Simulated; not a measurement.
Set up this calculation, as the native input.

* Task: single point
* Functional: HSE06 form with a typed share of exact exchange
* Potentials or basis: built-in PAW
* Cutoff: 420 eV (not typed: the program's choice for these potentials)
* k mesh: 4 × 4 × 4
* Occupations: fermi-dirac, width 0.05 eV
* Spin: no spin polarisation
* Screening (1/Å): 0.2
* Share of exact exchange: 0.1

The system is TeAs.

```
Te As
1.0
     0.00000    2.96767    2.96767
     2.96767    0.00000    2.96767
     2.96767    2.96767    0.00000
Te As
1 1
Direct
  0.50000 0.50000 0.50000
  0.00000 0.00000 0.00000
```

The cell comes from a database or a generator and needn't be the stable form of this composition.

One way to write it, as run:

input

```
crystal:
  lattice:
    - [0.0, 2.967667, 2.967667]
    - [2.967667, 0.0, 2.967667]
    - [2.967667, 2.967667, 0.0]
  atoms:
    - { symbol: Te, position: [0.5, 0.5, 0.5] }
    - { symbol: As, position: [0.0, 0.0, 0.0] }
hamiltonian:
  xc: { exchange: pbe, correlation: pbe, exx: { coeff: 0.1, omega: 0.2 } }
  pseudopotentials: { kind: paw }
kpoints:
  mp_grid: { grid: [4, 4, 4] }
scf:
  occupations: { method: fermi_dirac, width: 0.05 }
output:
  forces: true
  stress: true
  eigenvalues: true
```

Results of the run:

```yaml
Pressure: -1.1 GPa
Band_gap_on_the_k_mesh: none (metal or under the smearing width)
```

Caveat: the k mesh is coarse (spacing up to 0.46 Å⁻¹), so the values aren't converged, least of all with exact exchange; the PAW data sets come from PBE, with cores solved anew for the run's functional, which leaves a small shift of forces and pressure; the thresholds are loose for stress.

Run time: 13 s on 1 × NVIDIA H100 80GB HBM3 with 2 threads of AMD EPYC 7R13 Processor (Zen 3) (shared host), peak memory 1.5 GiB.
